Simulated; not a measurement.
# Ga4As3N: one candidate of a structure search, part 2 of 3

The task: take a trial cell of Ga4As3N to zero force and stress.

DFT PBE, scalar-relativistic, plane waves, PAW.

## Step 3: Coarse relaxation

input.yaml

```yaml
crystal:
  lattice:
    - [3.80725825, 0.0, 0.0]
    - [0.0, 3.80725825, 0.0]
    - [0.0, 0.0, 10.76855251]
  atoms:
    - { symbol: Ga, position: [0.5, 0.0, 0.625] }
    - { symbol: Ga, position: [0.0, 0.5, 0.875] }
    - { symbol: Ga, position: [0.5, 0.0, 0.125] }
    - { symbol: Ga, position: [0.0, 0.5, 0.375] }
    - { symbol: As, position: [0.0, 0.0, 0.75] }
    - { symbol: As, position: [0.5, 0.5, 0.0] }
    - { symbol: As, position: [0.0, 0.0, 0.25] }
    - { symbol: "N", position: [0.5, 0.5, 0.5] }
basis:
  ecutwfc: 420
kpoints:
  mp_grid: { grid: [4, 4, 2] }
hamiltonian:
  xc: pbe
scf:
  occupations: { method: gaussian, width: 0.1 }
  lower_state_search: "off"
output:
  forces: true
  stress: true
  eigenvalues: true
relax:
  adjacent_minimum: "off"
  f_tol: 0.04
  max_steps: 70
  cell: { stress_tol: 0.4 }
```

Command:

```sh
$ dft run input.yaml --threads 1 --pin off --max-ram 2560MiB --backend cpu --events-out ev --progress --plain --runs-dir out
```

Output:

```text
Warning: RAYON_NUM_THREADS=1 ignored (pool sized by the plan → 1); use --threads N
Engine: dft, x86_64-unknown-linux-gnu
Pseudopotentials: kind: paw
Pseudopotential: Ga, paw, valence charge 13, recommended cutoff 420 eV (normal), Ga.paw
Pseudopotential: As, paw, valence charge 15, recommended cutoff 420 eV (normal), As.paw
Pseudopotential: N, paw, valence charge 5, recommended cutoff 420 eV (normal), N.paw
Functional definition: PBE
  parameter kappa = 0.804
  parameter beta = 0.06672455060314922
  exchange = pbe_x(kappa = kappa, mu = beta*pi^2/3)
  correlation = pbe_c(beta = beta)
Crystal: 8 atoms, lattice volume = 156.092 Å³
Basis set: ecut = 420 eV, 3027 PW (Γ), exchange–correlation on 54×54×144 points (8 copies of the dense FFT grid, shifted against one another)
Bands: 62, of which v1, the nominal top of the filled ones, is band 51 counted from 1 (50 counted from 0)
Symmetry: 8 space group operations
Space group: P-4m2 (ITA 115), of the structure as read, at distance tolerance 5.4e-5 Å
k-points: 12 of 32
Non-local potential: Ga, projectors of the file, l = 0: 2, l = 1: 2, l = 2: 3, l = 3: 1
Non-local potential: As, projectors of the file, l = 0: 2, l = 1: 2, l = 2: 3, l = 3: 1
Non-local potential: N, projectors of the file, l = 0: 2, l = 1: 2, l = 2: 1
PAW form: soft (Blöchl's): semilocal exchange-correlation on the pseudo side does not see the compensation charge
PAW one-centre angular grid: Ga, 590 points (default); XC on 64 Gauss nodes
PAW one-centre angular grid: As, 590 points (default); XC on 64 Gauss nodes
PAW one-centre angular grid: N, 110 points (default); XC on 64 Gauss nodes
Initial density: superposition of atomic densities (neutral atoms: chi_scale 0, normalization atom), corrected by the library's trained network
Initial wavefunctions: pseudopotential atomic-orbital guess
Functional: x = pbe(κ = 0.804, μ = 0.2195149727645171), c = pbe(β = 0.06672455060314922)
SCF iter   1: F=—  HF=-30083.979172 eV  |F-HF|=—  |Δ(HF+E_count)|=         —  Δρ=1.48e-3  dr2=3.64e-3  ethr=1.77e-3  ⟨swp⟩=6.2  Hψ=2938  notcnv=0
preconditioner: auto → Resta (q_TF=auto, 2.542 Å⁻¹)  ε∞=3.9  [insulator: Δε(μ)=0.637 eV  Ē_g=14.918 eV  σ=0.100 eV  W_gap=1.00  n_scr=48 (ndim 8)  ℏωp=25.2 eV  f_vac=0.060  D(μ)=0.00/eV (n_scr^D=0)  ε∞_Penn≈3.9]
SCF iter   2: F=—  HF=-30083.977866 eV  |F-HF|=—  |Δ(HF+E_count)|=   1.31e-3  Δρ=8.48e-4  dr2=1.03e-3  ethr=3.57e-6  ⟨swp⟩=2.1  Hψ=1389  notcnv=0  defer=3
SCF iter   3: F=—  HF=-30083.978046 eV  |F-HF|=—  |Δ(HF+E_count)|=   1.80e-4  Δρ=4.85e-4  dr2=3.93e-4  ethr=1.01e-6  ⟨swp⟩=2.0  Hψ=1237  notcnv=0  defer=3
SCF iter   4: F=—  HF=-30083.978146 eV  |F-HF|=—  |Δ(HF+E_count)|=   9.98e-5  Δρ=1.98e-4  dr2=7.28e-5  ethr=3.85e-7  ⟨swp⟩=2.0  Hψ=873  notcnv=0  defer=3
SCF iter   5: F=—  HF=-30083.978101 eV  |F-HF|=—  |Δ(HF+E_count)|=   4.48e-5  Δρ=7.57e-5  dr2=1.32e-5  ethr=7.13e-8  ⟨swp⟩=2.0  Hψ=1236  notcnv=0  defer=3
SCF iter   6: F=—  HF=-30083.978105 eV  |F-HF|=—  |Δ(HF+E_count)|=   4.43e-6  Δρ=2.81e-5  dr2=1.54e-6  ethr=1.29e-8  ⟨swp⟩=2.0  Hψ=851  notcnv=0  defer=3
SCF iter   7: F=—  HF=-30083.978107 eV  |F-HF|=—  |Δ(HF+E_count)|=   1.51e-6  Δρ=1.31e-5  dr2=2.43e-7  ethr=1.51e-9  ⟨swp⟩=2.0  Hψ=1116  notcnv=0  defer=3
SCF iter   8: F=-30083.978107 eV  HF=-30083.978107 eV  |F-HF|=1.96e-8  |Δ(HF+E_count)|=   2.22e-8  Δρ=3.98e-6  dr2=3.22e-8  ethr=9.80e-11  ⟨swp⟩=8.5  Hψ=3170  notcnv=0
SCF 1 converged in 8 iterations: F = -30083.978107 eV  dr2 = 3.22e-8
relax step   1: F+E_penalty+E_count = -30083.97810685 eV  Δ(F+E_penalty+E_count) = +0.000e0 eV  max|allowed force component| = 3.544e0 eV/Å  Δτ_max = 0.0000 Å  P = +7.015 GPa  Ω = 156.092 Å³  (8 SCF iters, dr2 threshold 1.00e-7 eV, accepted)
Crystal: 8 atoms, lattice volume = 159.721 Å³
Basis set: ecut = 420 eV, 3101 PW (Γ), exchange–correlation on 54×54×144 points (8 copies of the dense FFT grid, shifted against one another)
Initial density: handed on by an earlier stage of this run
Initial wavefunctions: those handed on with the density
iter 1 solved again at ethr=2.05e-4 eV; its pass at ethr=3.10e-3 eV (dr2=2.10e-1 eV) is discarded
SCF iter   1: F=—  HF=-30085.197103 eV  |F-HF|=—  |Δ(HF+E_count)|=         —  Δρ=1.81e-2  dr2=2.11e-1  ethr=2.05e-4  ⟨swp⟩=1.6  Hψ=3266  notcnv=0
preconditioner: auto → LDOS  [insulator: Δε(μ)=0.127 eV  Ē_g=14.887 eV  σ=0.100 eV  W_gap=0.62  n_scr=48 (ndim 8)  ℏωp=24.9 eV  f_vac=0.063  D(μ)=0.66/eV (n_scr^D=2)  ε∞_Penn≈3.8  β→1.0]
SCF iter   2: F=—  HF=-30085.185693 eV  |F-HF|=—  |Δ(HF+E_count)|=   1.14e-2  Δρ=7.48e-3  dr2=1.39e-1  ethr=2.05e-4  ⟨swp⟩=2.6  Hψ=1202  notcnv=0
SCF iter   3: F=—  HF=-30085.161815 eV  |F-HF|=—  |Δ(HF+E_count)|=   2.39e-2  Δρ=2.87e-3  dr2=2.73e-2  ethr=1.36e-4  ⟨swp⟩=2.1  Hψ=1343  notcnv=0  defer=36
SCF iter   4: F=—  HF=-30085.156977 eV  |F-HF|=—  |Δ(HF+E_count)|=   4.84e-3  Δρ=6.02e-4  dr2=1.11e-3  ethr=2.68e-5  ⟨swp⟩=2.0  Hψ=1019  notcnv=0  defer=36
SCF iter   5: F=—  HF=-30085.156794 eV  |F-HF|=—  |Δ(HF+E_count)|=   1.82e-4  Δρ=1.15e-4  dr2=4.25e-5  ethr=1.09e-6  ⟨swp⟩=2.0  Hψ=1070  notcnv=0  defer=36
SCF iter   6: F=—  HF=-30085.156756 eV  |F-HF|=—  |Δ(HF+E_count)|=   3.87e-5  Δρ=2.94e-5  dr2=1.28e-6  ethr=4.16e-8  ⟨swp⟩=2.0  Hψ=1297  notcnv=0  defer=36
SCF iter   7: F=-30085.156755 eV  HF=-30085.156755 eV  |F-HF|=2.34e-8  |Δ(HF+E_count)|=   9.90e-7  Δρ=6.81e-6  dr2=6.53e-8  ethr=7.84e-10  ⟨swp⟩=9.1  Hψ=3449  notcnv=0
SCF 2 converged in 7 iterations: F = -30085.156755 eV  dr2 = 6.53e-8
relax step   2: F+E_penalty+E_count = -30085.15675463 eV  Δ(F+E_penalty+E_count) = -1.179e0 eV  max|allowed force component| = 1.511e0 eV/Å  Δτ_max = 0.1948 Å  P = +2.498 GPa  Ω = 159.721 Å³  energy of the carried Pulay correction = -2.184e-3 eV  (7 SCF iters, dr2 threshold 8.00e-7 eV, accepted)
Crystal: 8 atoms, lattice volume = 160.774 Å³
Basis set: ecut = 420 eV, 3149 PW (Γ), exchange–correlation on 54×54×144 points (8 copies of the dense FFT grid, shifted against one another)
iter 1 solved again at ethr=3.08e-4 eV; its pass at ethr=3.10e-3 eV (dr2=3.14e-1 eV) is discarded
SCF iter   1: F=—  HF=-30085.641270 eV  |F-HF|=—  |Δ(HF+E_count)|=         —  Δρ=2.03e-2  dr2=3.14e-1  ethr=3.08e-4  ⟨swp⟩=1.4  Hψ=3440  notcnv=0
preconditioner: auto → LDOS  [insulator: Δε(μ)=0.154 eV  Ē_g=14.811 eV  σ=0.100 eV  W_gap=0.51  n_scr=48 (ndim 8)  ℏωp=24.8 eV  f_vac=0.063  D(μ)=1.08/eV (n_scr^D=2)  ε∞_Penn≈3.8  β→1.0]
SCF iter   2: F=—  HF=-30085.631070 eV  |F-HF|=—  |Δ(HF+E_count)|=   1.02e-2  Δρ=8.94e-3  dr2=2.07e-1  ethr=3.08e-4  ⟨swp⟩=3.1  Hψ=1366  notcnv=0
SCF iter   3: F=—  HF=-30085.599229 eV  |F-HF|=—  |Δ(HF+E_count)|=   3.18e-2  Δρ=3.39e-3  dr2=3.64e-2  ethr=2.03e-4  ⟨swp⟩=2.0  Hψ=1366  notcnv=0  defer=55
SCF iter   4: F=—  HF=-30085.593877 eV  |F-HF|=—  |Δ(HF+E_count)|=   5.35e-3  Δρ=6.57e-4  dr2=1.41e-3  ethr=3.57e-5  ⟨swp⟩=2.0  Hψ=793  notcnv=0  defer=55
SCF iter   5: F=—  HF=-30085.593695 eV  |F-HF|=—  |Δ(HF+E_count)|=   1.82e-4  Δρ=1.34e-4  dr2=4.51e-5  ethr=1.38e-6  ⟨swp⟩=2.0  Hψ=1116  notcnv=0  defer=55
SCF iter   6: F=—  HF=-30085.593636 eV  |F-HF|=—  |Δ(HF+E_count)|=   5.81e-5  Δρ=3.78e-5  dr2=2.79e-6  ethr=4.42e-8  ⟨swp⟩=2.0  Hψ=1295  notcnv=0  defer=54
SCF iter   7: F=-30085.593635 eV  HF=-30085.593635 eV  |F-HF|=3.26e-8  |Δ(HF+E_count)|=   1.76e-6  Δρ=7.38e-6  dr2=6.08e-8  ethr=7.84e-10  ⟨swp⟩=10.4  Hψ=3639  notcnv=0
SCF 3 converged in 7 iterations: F = -30085.593635 eV  dr2 = 6.08e-8
relax step   3: F+E_penalty+E_count = -30085.59363464 eV  Δ(F+E_penalty+E_count) = -4.369e-1 eV  max|allowed force component| = 8.935e-2 eV/Å  Δτ_max = 0.1944 Å  P = +0.665 GPa  Ω = 160.774 Å³  energy of the carried Pulay correction = -2.808e-3 eV  (7 SCF iters, dr2 threshold 8.00e-7 eV, accepted)
Crystal: 8 atoms, lattice volume = 161.571 Å³
Basis set: ecut = 420 eV, 3147 PW (Γ), exchange–correlation on 54×54×144 points (8 copies of the dense FFT grid, shifted against one another)
iter 1 solved again at ethr=1.94e-5 eV; its pass at ethr=3.10e-3 eV (dr2=1.97e-2 eV) is discarded
SCF iter   1: F=—  HF=-30085.620240 eV  |F-HF|=—  |Δ(HF+E_count)|=         —  Δρ=2.76e-3  dr2=2.00e-2  ethr=1.94e-5  ⟨swp⟩=1.8  Hψ=3634  notcnv=0
preconditioner: auto → LDOS  [insulator: Δε(μ)=0.196 eV  Ē_g=14.705 eV  σ=0.100 eV  W_gap=0.52  n_scr=48 (ndim 8)  ℏωp=24.8 eV  f_vac=0.061  D(μ)=0.85/eV (n_scr^D=2)  ε∞_Penn≈3.8  β→1.0]
SCF iter   2: F=—  HF=-30085.620825 eV  |F-HF|=—  |Δ(HF+E_count)|=   5.85e-4  Δρ=1.28e-3  dr2=1.82e-2  ethr=1.94e-5  ⟨swp⟩=2.2  Hψ=1148  notcnv=0
SCF iter   3: F=—  HF=-30085.618054 eV  |F-HF|=—  |Δ(HF+E_count)|=   2.77e-3  Δρ=3.59e-4  dr2=8.25e-4  ethr=1.78e-5  ⟨swp⟩=2.0  Hψ=841  notcnv=0
SCF iter   4: F=—  HF=-30085.617961 eV  |F-HF|=—  |Δ(HF+E_count)|=   9.36e-5  Δρ=7.63e-5  dr2=1.36e-5  ethr=8.08e-7  ⟨swp⟩=2.0  Hψ=882  notcnv=0
SCF iter   5: F=—  HF=-30085.617939 eV  |F-HF|=—  |Δ(HF+E_count)|=   2.17e-5  Δρ=3.63e-5  dr2=2.56e-6  ethr=1.34e-8  ⟨swp⟩=2.0  Hψ=1329  notcnv=0
SCF iter   6: F=-30085.617939 eV  HF=-30085.617939 eV  |F-HF|=2.70e-8  |Δ(HF+E_count)|=   3.57e-7  Δρ=9.06e-6  dr2=9.74e-8  ethr=7.84e-10  ⟨swp⟩=7.5  Hψ=3295  notcnv=0
SCF 4 converged in 6 iterations: F = -30085.617939 eV  dr2 = 9.74e-8
relax step   4: F+E_penalty+E_count = -30085.61793873 eV  Δ(F+E_penalty+E_count) = -2.430e-2 eV  max|allowed force component| = 7.510e-2 eV/Å  Δτ_max = 0.0222 Å  P = +0.212 GPa  Ω = 161.571 Å³  energy of the carried Pulay correction = -3.278e-3 eV  (6 SCF iters, dr2 threshold 8.00e-7 eV, accepted)
Crystal: 8 atoms, lattice volume = 161.859 Å³
Basis set: ecut = 420 eV, 3179 PW (Γ), exchange–correlation on 54×54×144 points (8 copies of the dense FFT grid, shifted against one another)
iter 1 solved again at ethr=5.35e-7 eV; its pass at ethr=3.10e-3 eV (dr2=5.45e-4 eV) is discarded
SCF iter   1: F=—  HF=-30085.618820 eV  |F-HF|=—  |Δ(HF+E_count)|=         —  Δρ=8.13e-4  dr2=5.60e-4  ethr=5.35e-7  ⟨swp⟩=2.1  Hψ=3080  notcnv=0
preconditioner: auto → LDOS  [insulator: Δε(μ)=0.195 eV  Ē_g=14.691 eV  σ=0.100 eV  W_gap=0.51  n_scr=48 (ndim 8)  ℏωp=24.8 eV  f_vac=0.061  D(μ)=0.82/eV (n_scr^D=2)  ε∞_Penn≈3.8  β→1.0]
SCF iter   2: F=—  HF=-30085.618805 eV  |F-HF|=—  |Δ(HF+E_count)|=   1.48e-5  Δρ=2.84e-4  dr2=3.78e-4  ethr=5.35e-7  ⟨swp⟩=2.0  Hψ=1177  notcnv=0
SCF iter   3: F=—  HF=-30085.618754 eV  |F-HF|=—  |Δ(HF+E_count)|=   5.10e-5  Δρ=1.09e-4  dr2=5.52e-5  ethr=3.70e-7  ⟨swp⟩=2.0  Hψ=855  notcnv=0
SCF iter   4: F=—  HF=-30085.618725 eV  |F-HF|=—  |Δ(HF+E_count)|=   2.92e-5  Δρ=1.41e-5  dr2=1.14e-6  ethr=5.41e-8  ⟨swp⟩=2.0  Hψ=840  notcnv=0
SCF iter   5: F=-30085.618725 eV  HF=-30085.618725 eV  |F-HF|=9.43e-8  |Δ(HF+E_count)|=   1.83e-7  Δρ=7.27e-6  dr2=1.02e-7  ethr=3.46e-10  ⟨swp⟩=6.3  Hψ=3200  notcnv=0
SCF 5 converged in 5 iterations: F = -30085.618725 eV  dr2 = 1.02e-7
relax step   5: F+E_penalty+E_count = -30085.61872465 eV  Δ(F+E_penalty+E_count) = -7.859e-4 eV  max|allowed force component| = 5.518e-3 eV/Å  Δτ_max = 0.0083 Å  P = +0.043 GPa  Ω = 161.859 Å³  energy of the carried Pulay correction = -3.447e-3 eV  (5 SCF iters, dr2 threshold 3.52e-7 eV, accepted)
Initial wavefunctions: pseudopotential atomic-orbital guess (no wavefunctions were taken with the density)
iter 1 solved again at ethr=4.11e-8 eV; its pass at ethr=3.10e-3 eV (dr2=4.19e-5 eV) is discarded
SCF iter   1: F=—  HF=-30085.614676 eV  |F-HF|=—  |Δ(HF+E_count)|=         —  Δρ=5.15e-4  dr2=1.47e-5  ethr=4.11e-8  ⟨swp⟩=2.4  Hψ=4393  notcnv=0
preconditioner: auto → LDOS  [insulator: Δε(μ)=0.195 eV  Ē_g=14.692 eV  σ=0.100 eV  W_gap=0.51  n_scr=48 (ndim 8)  ℏωp=24.8 eV  f_vac=0.060  D(μ)=0.81/eV (n_scr^D=2)  ε∞_Penn≈3.8  β→1.0]
SCF iter   2: F=—  HF=-30085.622659 eV  |F-HF|=—  |Δ(HF+E_count)|=   7.98e-3  Δρ=9.76e-5  dr2=1.93e-5  ethr=1.44e-8  ⟨swp⟩=2.0  Hψ=1178  notcnv=0
SCF iter   3: F=—  HF=-30085.622651 eV  |F-HF|=—  |Δ(HF+E_count)|=   7.12e-6  Δρ=5.42e-5  dr2=6.39e-6  ethr=1.44e-8  ⟨swp⟩=2.0  Hψ=1167  notcnv=0
SCF iter   4: F=—  HF=-30085.622653 eV  |F-HF|=—  |Δ(HF+E_count)|=   1.96e-6  Δρ=1.36e-5  dr2=3.93e-7  ethr=6.26e-9  ⟨swp⟩=2.0  Hψ=913  notcnv=0
SCF iter   5: F=—  HF=-30085.622654 eV  |F-HF|=—  |Δ(HF+E_count)|=   1.47e-7  Δρ=3.00e-6  dr2=1.82e-8  ethr=3.86e-10  ⟨swp⟩=2.0  Hψ=891  notcnv=0
SCF iter   6: F=-30085.622654 eV  HF=-30085.622654 eV  |F-HF|=3.42e-9  |Δ(HF+E_count)|=   7.87e-9  Δρ=6.15e-7  dr2=7.24e-10  ethr=5.02e-12  ⟨swp⟩=4.7  Hψ=2728  notcnv=0
SCF 6 converged in 6 iterations: F = -30085.622654 eV  dr2 = 7.24e-10
relax step   6: F+E_penalty+E_count = -30085.62265360 eV  Δ(F+E_penalty+E_count) = -3.929e-3 eV  max|allowed force component| = 5.555e-3 eV/Å  Δτ_max = 0.0000 Å  P = +0.068 GPa  Ω = 161.859 Å³  stress off target by 7.28e-2 GPa  SCF on the basis re-selected at this cell (its energy is not comparable with the rows above)  (6 SCF iters)
basis re-selected at this cell: Δ(F+E_penalty+E_count) = -3.929e-3 eV, ΔP = +0.025 GPa vs the last step (what re-selecting the basis moved, of the pressure what is left beyond the Pulay correction that the steps carried, after the strain that the cell walked since its last selection, with what the two solves' SCF thresholds leave and, on support functions, any second-order correction that the steps lacked; it is no measure of the basis error at this ecutwfc). This SCF's stress stands 7.28e-2 GPa from its target on what of the cell is left free (relax.cell.stress_tol is 4.00e-1 GPa) and its largest allowed force component is 5.55e-3 eV/Å (relax.f_tol is 4.00e-2 eV/Å): within both
SCF converged after 6 iterations
Free energy (F): -30085.622654 eV
Harris-Foulkes:  -30085.622654 eV  (|F-HF|=3.42e-9)
Internal energy: -30085.618608 eV  (E = F + TS)
E sigma→0 (E₀):  -30085.620631 eV
Entropy (-TS):   -0.004045 eV (-0.506 meV/atom)
Fermi energy:    8.273455 eV
--- Per-component energies (eV) ---
  E_band       = -972.635328
  E_kinetic    = 897.858479
  E_local      = -13732.261359  (includes V_loc(G=0)·N_el)
  E_nonlocal   = -263.420673
  E_hartree    = 6822.174952
  E_xc         = -571.473601
  E_vxc        = -542.895852  (∫ρ·V_xc dr)
  E_paw        = -13592.849564  (= ΣΔE_a)
  E_vpaw       = -976.265251  (= ΣTr[D̂ρ^β])
  E_aug_tail   = -0.000380  (compensation charges beyond the density's cutoff)
  E_ewald      = -9645.646462
  E_smearing   = -0.004045  (= −TS)
  E_closure    = -0.000000  (closes the sum)
  Σ components = -30085.622654   (vs F -30085.622654, Δ=0.00e0)
--- Forces (eV/Å), atoms counted from 1 ---
  atom   1  Ga    -0.00000000     0.00000000    -0.00127785
  atom   2  Ga    -0.00000000     0.00000000     0.00555481
  atom   3  Ga    -0.00000000     0.00000000    -0.00555481
  atom   4  Ga    -0.00000000     0.00000000     0.00127785
  atom   5  As     0.00000000    -0.00000000    -0.00150771
  atom   6  As     0.00000000    -0.00000000    -0.00000000
  atom   7  As     0.00000000    -0.00000000     0.00150771
  atom   8  N     -0.00000000     0.00000000     0.00000000
  max |Σ_I F_I| component: 2.81e-16 eV/Å
--- Stress (GPa, compression-positive) ---
        0.072754      -0.000000       0.000000
       -0.000000       0.072754      -0.000000
        0.000000      -0.000000       0.057339
  P = ⅓ Tr σ = 0.0676 GPa (0.676 kbar)
--- Band table (eV; the first three rows and the last of 12) ---
  k-point 0: bands = ["-26.8263", "-26.8263", "-26.8226", "-26.8121", "-26.8014", "-26.7568", "-26.7568", "-26.7518", "-26.7517", "-26.7464", "-26.7464", "-26.7272", "-26.7272", "-26.7174", "-26.7174", "-7.0674", "-6.5941", "-6.5830", "-6.5830", "-6.5715", "-6.5441", "-6.5145", "-6.4867", "-6.4867", "-6.4770", "-6.4749", "-6.4749", "-6.4535", "-6.4535", "-6.4422", "-6.4336", "-6.4252", "-6.4199", "-6.4160", "-6.3823", "-5.6022", "-4.0405", "-3.5216", "-2.3129", "1.6509", "3.4300", "4.8174", "4.8312", "4.8312", "6.4325", "6.4325", "7.0202", "7.0202", "7.9381", "7.9454", "8.2751", "8.2751", "9.9168", "10.2907", "10.7693", "10.7843", "11.6841", "11.7117", "12.6948", "12.6948", "13.1567", "14.3840"]
  k-point 1: bands = ["-26.8263", "-26.8263", "-26.8226", "-26.8121", "-26.8014", "-26.7568", "-26.7568", "-26.7518", "-26.7517", "-26.7464", "-26.7464", "-26.7272", "-26.7272", "-26.7174", "-26.7174", "-7.0674", "-6.6001", "-6.5829", "-6.5829", "-6.5580", "-6.5475", "-6.5137", "-6.4909", "-6.4909", "-6.4844", "-6.4665", "-6.4665", "-6.4578", "-6.4578", "-6.4422", "-6.4337", "-6.4243", "-6.4203", "-6.4156", "-6.3823", "-5.5853", "-4.2266", "-3.1010", "-2.6105", "1.8854", "3.0411", "4.8463", "4.8463", "5.4090", "6.2494", "6.2494", "6.5591", "7.4196", "7.4196", "8.0058", "8.0058", "9.5206", "9.6129", "10.5372", "10.7139", "10.8032", "11.2087", "11.6587", "12.6461", "12.7818", "12.7818", "14.4026"]
  k-point 2: bands = ["-26.8265", "-26.8263", "-26.8223", "-26.8113", "-26.8016", "-26.7571", "-26.7568", "-26.7516", "-26.7512", "-26.7467", "-26.7464", "-26.7266", "-26.7262", "-26.7176", "-26.7176", "-7.0314", "-6.6360", "-6.5906", "-6.5804", "-6.5612", "-6.5360", "-6.5162", "-6.5045", "-6.5000", "-6.4806", "-6.4795", "-6.4620", "-6.4558", "-6.4480", "-6.4272", "-6.4247", "-6.4211", "-6.4205", "-6.4195", "-6.3875", "-5.3141", "-3.6407", "-3.1281", "-2.3007", "1.8011", "2.3096", "3.2663", "4.3946", "5.0857", "5.1160", "6.0884", "6.7132", "6.7448", "6.9987", "7.2742", "8.0798", "9.4587", "10.3772", "10.8488", "10.9494", "11.8954", "12.7234", "12.9096", "13.0506", "13.6095", "13.7622", "14.4354"]
  k-point 11: bands = ["-26.8268", "-26.8268", "-26.8214", "-26.8089", "-26.8023", "-26.7573", "-26.7573", "-26.7505", "-26.7504", "-26.7470", "-26.7470", "-26.7241", "-26.7241", "-26.7183", "-26.7183", "-6.9487", "-6.6885", "-6.6624", "-6.6103", "-6.5157", "-6.5157", "-6.5018", "-6.4966", "-6.4639", "-6.4534", "-6.4534", "-6.4504", "-6.4504", "-6.4382", "-6.4382", "-6.4264", "-6.4264", "-6.4150", "-6.4080", "-6.4080", "-4.6636", "-1.8670", "-1.8095", "-1.7474", "1.4744", "1.4744", "1.7106", "1.7106", "4.7629", "5.0400", "5.0400", "5.1969", "5.2180", "5.2180", "5.4118", "5.4852", "10.6442", "10.7970", "10.7970", "10.9003", "10.9736", "11.4679", "12.0085", "12.0085", "14.2659", "14.2659", "15.7217"]
--- Relaxed structure (5 steps of the walk, 5 accepted, 1 SCFs on fresh bases) ---
  F+E_penalty+E_count = -30085.62265360 eV   max|allowed force component| = 5.555e-3 eV/Å   (the final SCF, on the basis selected at the relaxed cell)
  cell:  # Å, volume = 161.8595 Å³
    - [3.88126879981966, -1.685274677911291e-33, 6.397570971607496e-18]
    - [-2.2300099273371633e-33, 3.88126879981966, -1.1405394284854194e-33]
    - [1.809506327662618e-17, -3.2259326578045054e-33, 10.744609488322176]
  atoms:
    - { symbol: Ga, position: [0.5, -3.920395226407631e-34, 0.5867773933637586] }
    - { symbol: Ga, position: [1.0572141378129541e-18, 0.5, 0.8615330970606746] }
    - { symbol: Ga, position: [0.5, 1.2267043127791628e-33, 0.13846690293932537] }
    - { symbol: Ga, position: [-3.000651322873657e-18, 0.5, 0.41322260663624144] }
    - { symbol: As, position: [1.9786833998959066e-18, -6.955539917819993e-34, 0.7247953263761907] }
    - { symbol: As, position: [0.5, 0.5, -9.061403139658872e-20] }
    - { symbol: As, position: [-1.978683399895901e-18, -5.94382502068254e-34, 0.2752046736238092] }
    - { symbol: N, position: [0.5, 0.5, 0.5] }
```

It took 1.8 min on 1 thread of AMD EPYC (Zen 3), shared host; peak memory 0.46 GiB.

Relaxation path:

| step | energy from step 1 (eV/cell) | largest force component (eV/Å) | pressure (GPa) | volume (Å³) |
| --- | --- | --- | --- | --- |
| 1 | 0.0000 | 3.5440 | 7.01 | 156.09 |
| 2 | -1.1786 | 1.5109 | 2.50 | 159.72 |
| 3 | -1.6155 | 0.0893 | 0.67 | 160.77 |
| 4 | -1.6398 | 0.0751 | 0.21 | 161.57 |
| 5 | -1.6406 | 0.0055 | 0.04 | 161.86 |
| 6 | -1.6445 | 0.0056 | 0.07 | 161.86 |

Step 1 is the start. Step 6 repeats the geometry before it on a plane-wave basis chosen anew for that cell, so its energy need not be comparable with the rows above.

|  | before | after | change |
| --- | --- | --- | --- |
| a (Å) | 3.807 | 3.881 | +1.9 % |
| b (Å) | 3.807 | 3.881 | +1.9 % |
| c (Å) | 10.769 | 10.745 | -0.2 % |
| volume (Å³/atom) | 19.51 | 20.23 | +3.7 % |
| shortest distance (Å) | 2.331 | 2.153 | -7.7 % |
| space group (0.01 Å) | P-4m2 | P-4m2 | same |

Forces and stress were held to the start's 8 operations: a distortion of lower symmetry was not tested.

(Part 2 of 3 ends here.)
